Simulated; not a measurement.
# Rb2NaScBr6: a trial structure relaxed

Aim: relax Rb2NaScBr6 from this start, structure listed in a database for this formula (Fm-3m, No. 225), and see where it ends.

Program: an electronic-structure code. Level of theory: DFT PBEsol, scalar-relativistic, plane waves, PAW. These are calculated values, not measurements.

### 1 The system as given

It takes space group Fm-3m (No. 225, cubic). Conventional cell: a = 11.156 Å, b = 11.156 Å, c = 11.156 Å, α = 90.00°, β = 90.00°, γ = 90.00°. Rb (site symmetry -43m) is surrounded by 12 Br at 3.95 Å. Around Na (site symmetry m-3m) lie 6 Br at 2.92 Å. Around Sc (site symmetry m-3m) lie 6 Br at 2.66 Å. Br (site symmetry 4mm) has 1 Sc at 2.66 Å and 1 Na at 2.92 Å and 4 Rb at 3.95 Å in its first shell of neighbours.

Structure file:

```cif
data_structure
_symmetry_space_group_name_H-M 'Fm-3m'
_symmetry_Int_Tables_number 225
_cell_length_a 11.1563
_cell_length_b 11.1563
_cell_length_c 11.1563
_cell_angle_alpha 90.000
_cell_angle_beta 90.000
_cell_angle_gamma 90.000
_cell_volume 1388.54
loop_
_atom_site_label
_atom_site_type_symbol
_atom_site_symmetry_multiplicity
_atom_site_Wyckoff_symbol
_atom_site_fract_x
_atom_site_fract_y
_atom_site_fract_z
_atom_site_occupancy
Rb1 Rb 8 c 0.25000 0.25000 0.75000 1
Na1 Na 4 b 0.50000 0.00000 0.00000 1
Sc1 Sc 4 a 0.00000 0.00000 0.00000 1
Br1 Br 24 e 0.23842 0.00000 0.00000 1
```

### 2 A first look at the start

Contents of input.yaml:

```yaml
crystal:
  lattice:
    - [0.0, 5.578141, 5.578141]
    - [5.578141, 0.0, 5.578141]
    - [5.578141, 5.578141, 0.0]
  atoms:
    - { symbol: Rb, position: [0.75, 0.75, 0.75] }
    - { symbol: Rb, position: [0.25, 0.25, 0.25] }
    - { symbol: Na, position: [0.5, 0.5, 0.5] }
    - { symbol: Sc, position: [0.0, 0.0, 0.0] }
    - { symbol: Br, position: [0.76158, 0.23842, 0.23842] }
    - { symbol: Br, position: [0.23842, 0.23842, 0.76158] }
    - { symbol: Br, position: [0.23842, 0.76158, 0.76158] }
    - { symbol: Br, position: [0.23842, 0.76158, 0.23842] }
    - { symbol: Br, position: [0.76158, 0.23842, 0.76158] }
    - { symbol: Br, position: [0.76158, 0.76158, 0.23842] }
basis:
  ecutwfc: 420
kpoints:
  mp_grid: { grid: [4, 4, 4] }
hamiltonian:
  xc: pbesol
scf:
  occupations: { method: gaussian, width: 0.1 }
  lower_state_search: "off"
output:
  forces: true
  stress: true
  eigenvalues: true
```

Run with:

```
> dft run input.yaml --threads 1 --pin off --max-ram 2560MiB --backend cpu --events-out ev --progress --plain --runs-dir out
```

Output (excerpt; [...] marks lines left out):

```text
[...]
SCF converged after 7 iterations
Free energy (F): -26457.213543 eV
[...]
E sigma→0 (E₀):  -26457.213543 eV
Fermi energy:    3.351922 eV
[...]
--- Forces (eV/Å), atoms counted from 1 ---
  atom   1  Rb     0.00000000    -0.00000000     0.00000000
  atom   2  Rb    -0.00000000     0.00000000     0.00000000
  atom   3  Na     0.00000000     0.00000000     0.00000000
  atom   4  Sc    -0.00000000     0.00000000    -0.00000000
  atom   5  Br    -0.16137715    -0.00000000    -0.00000000
  atom   6  Br     0.00000000     0.00000000    -0.16137715
  atom   7  Br     0.16137715     0.00000000     0.00000000
  atom   8  Br     0.00000000    -0.16137715    -0.00000000
[...]
--- Stress (GPa, compression-positive) ---
       -1.308190       0.000000      -0.000000
        0.000000      -1.308190       0.000000
       -0.000000       0.000000      -1.308190
  P = ⅓ Tr σ = -1.3082 GPa (-13.082 kbar)
--- Band table (eV; the first three rows and the last of 8) ---
[...]
```

Run time: 10 s. Hardware: 1 thread of Arm Neoverse V2, shared host; peak memory 0.57 GiB.

The probe gives pressure -1.3 GPa, largest force 0.16 eV/Å, gap on this mesh 3.08 eV.

(Part 1 of 4 ends here.)
